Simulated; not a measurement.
# CuI: one candidate structure, part 2 of 2

Aim: relax CuI from this start, structure listed in a database for this formula (P-3m1, No. 164), and see where it ends.

DFT PBE, scalar-relativistic, plane waves, PAW. Earlier steps stand in the parts before.

### Step 4. Relaxing again on a mesh for the new cell

The input, input.yaml:

```yaml
crystal:
  lattice:
    - [4.1772231973, 0.0, 0.0]
    - [-2.0886115987, 3.6175814061, 0.0]
    - [0.0, 0.0, 7.9967776451]
  atoms:
    - { symbol: Cu, position: [0.6666666667, 0.3333333333, 0.5872573187] }
    - { symbol: Cu, position: [0.3333333333, 0.6666666667, 0.4127426813] }
    - { symbol: I, position: [0.3333333333, 0.6666666667, 0.7386130583] }
    - { symbol: I, position: [0.6666666667, 0.3333333333, 0.2613869417] }
basis:
  ecutwfc: 420
kpoints:
  mp_grid: { grid: [6, 6, 4] }
hamiltonian:
  xc: pbe
scf:
  occupations: { method: gaussian, width: 0.02 }
output:
  forces: true
  stress: true
  eigenvalues: true
relax:
  adjacent_minimum: "off"
  f_tol: 0.01
  max_steps: 80
  cell: { stress_tol: 0.05 }
```

The run is started by

```bash
$ dft run input.yaml --threads 1 --pin off --max-ram 2560MiB --backend cpu --events-out ev --progress --plain --runs-dir out
```

The log of the run (excerpt; [...] marks lines left out):

```text
Warning: RAYON_NUM_THREADS=1 ignored (pool sized by the plan → 1); use --threads N
[...]
Pseudopotentials: kind: paw
Pseudopotential: Cu, paw, valence charge 19, recommended cutoff 420 eV (normal), Cu.paw
Pseudopotential: I, paw, valence charge 17, recommended cutoff 420 eV (normal), I.paw
Functional definition: PBE
[...]
Crystal: 4 atoms, lattice volume = 120.843 Å³
Basis set: ecut = 420 eV, 2337 PW (Γ), exchange–correlation on 60×60×108 points (8 copies of the dense FFT grid, shifted against one another)
Bands: 44, of which v1, the nominal top of the filled ones, is band 36 counted from 1 (35 counted from 0)
Symmetry: 12 space group operations
Space group: P-3m1 (ITA 164), of the structure as read, at distance tolerance 4.9e-5 Å
k-points: 24 of 144
[...]
SCF iter   1: F=—  HF=-28276.763629 eV  |F-HF|=—  |Δ(HF+E_count)|=         —  Δρ=9.23e-4  dr2=1.35e-3  ethr=1.77e-3  ⟨swp⟩=8.8  Hψ=4801  notcnv=0  defer=2
[...]
  atom   4  I     -0.00000000    -0.00000000    -0.00082637
[...]
--- Stress (GPa, compression-positive) ---
        0.014236       0.000000       0.000000
        0.000000       0.014236       0.000000
        0.000000      -0.000000       0.014757
  P = ⅓ Tr σ = 0.0144 GPa (0.144 kbar)
--- Band table (eV; the first three rows and the last of 24) ---
[...]
--- Relaxed structure (1 steps of the walk, 1 accepted, 1 SCFs on fresh bases) ---
  F+E_penalty+E_count = -28276.76461391 eV   max|allowed force component| = 5.094e-3 eV/Å   (the final SCF, on the basis selected at the relaxed cell)
  cell:  # Å, volume = 120.8429 Å³
    - [4.17722319727722, 2.8867420109543654e-11, 0.0]
    - [-2.08861159866361, 3.617581406105294, 0.0]
    - [0.0, 0.0, 7.9967776451]
  atoms:
    - { symbol: Cu, position: [0.6666666666666667, 0.33333333333333337, 0.5872573187000001] }
    - { symbol: Cu, position: [0.3333333333333334, 0.6666666666666667, 0.4127426813] }
    - { symbol: I, position: [0.3333333333333334, 0.6666666666666667, 0.7386130583000001] }
    - { symbol: I, position: [0.6666666666666667, 0.33333333333333337, 0.2613869417] }
```

It took 19 s on 1 thread of Arm Neoverse V1, shared host; peak memory 0.43 GiB.

The steps of the relaxation:

```
step  energy from step 1 (eV/cell)  largest force component (eV/Å)  pressure (GPa)  volume (Å³)
   1                        0.0000                          0.0051            0.01       120.84
   2                        0.0000                          0.0051            0.01       120.84
```

Step 1 is the start. Step 2 repeats the geometry before it on a plane-wave basis chosen anew for that cell, so its energy need not be comparable with the rows above.

|  | before | after | change |
| --- | --- | --- | --- |
| a (Å) | 4.177 | 4.177 | 0.0 % |
| b (Å) | 4.177 | 4.177 | 0.0 % |
| c (Å) | 7.997 | 7.997 | 0.0 % |
| volume (Å³/atom) | 30.21 | 30.21 | 0.0 % |
| shortest distance (Å) | 2.606 | 2.606 | 0.0 % |
| space group (0.01 Å) | P-3m1 | P-3m1 | same |

Forces and stress were held to the start's 12 operations: a distortion of lower symmetry was not tested.

### Step 5. Results

This closing draws on all 2 parts. Changes of volume or cell count from the first structure of part 1.

Formation energies count from the elements, computed with the same settings in runs not shown here.

| quantity | value |
| --- | --- |
| cell | a = 4.177 Å, b = 4.177 Å, c = 7.997 Å, α = 90.00°, β = 90.00°, γ = 120.00° |
| space group | P-3m1 (No. 164) |
| volume | 30.21 Å³/atom |
| gap on the mesh | 1.68 eV |
| formation energy from the elements | -0.150 eV/atom |

**Reading.** The space group stayed P-3m1, and from the first guess the volume went from 27.60 to 30.21 Å³/atom. With -0.15 eV/atom it lies under the elements, which doesn't yet make it stable against other compounds of them. Spin-orbit coupling is left out, which matters for the bands of I. Layers here are held mostly by dispersion, which this level lacks, so their spacing and the stiffness across them are unreliable there.

These are semilocal Kohn-Sham gaps, which aren't the measured quantity. Such gaps usually fall short of the measured ones; spin-orbit coupling, left out here, narrows gaps with I, so the two errors partly cancel.
